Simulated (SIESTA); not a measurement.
# InAg in SIESTA: the effect of basis

The system is InAg.

```
In Ag
1.0
     3.46479    0.00000    0.00000
     0.00000    3.46479    0.00000
     0.00000    0.00000    3.46479
In Ag
1 1
Direct
  0.50000 0.50000 0.50000
  0.00000 0.00000 0.00000
```

The cell comes from a database or a generator and needn't be the stable form of this composition.

Alike in all runs:

* Program: SIESTA 5.4.2
* Task: band structure
* Functional: PBEsol
* Potentials or basis: PseudoDojo 0.4 standard (PBEsol files)
* Grid cutoff: 800 Ry
* Energy shift: 0.003 Ry
* k mesh: 8 × 8 × 8
* Occupations: fermi-dirac, width 0.05 eV
* Spin: no spin polarisation

Q: One run gave: pressure 1.9 GPa. Which basis did it use?
A. TZDP
B. SZ
C. DZ
D. TZP
E. DZP

A: B.

```csv
basis,pressure (GPa)
SZ,1.9
SZP,-2.1
DZ,-2.8
DZP,-2.1
TZP,-2.1
TZDP,-2.4
```

Caveats: short orbitals over semicore shells can move pressures by several GPa; the basis of atomic orbitals isn't converged, which shifts pressures, moduli and gaps; the basis has no polarisation orbitals (some runs).

Run times: 6 timed runs behind this (PBEsol band structure; inputs of 2 atoms) took 27 s to 6.4 min of wall time each (median 98 s), on one thread of AMD EPYC 7R43 (Zen 3). Launch command of the longest: `siesta InAg.fdf > InAg.out 2>&1`. The hosts were shared with other jobs, which can slow a run.
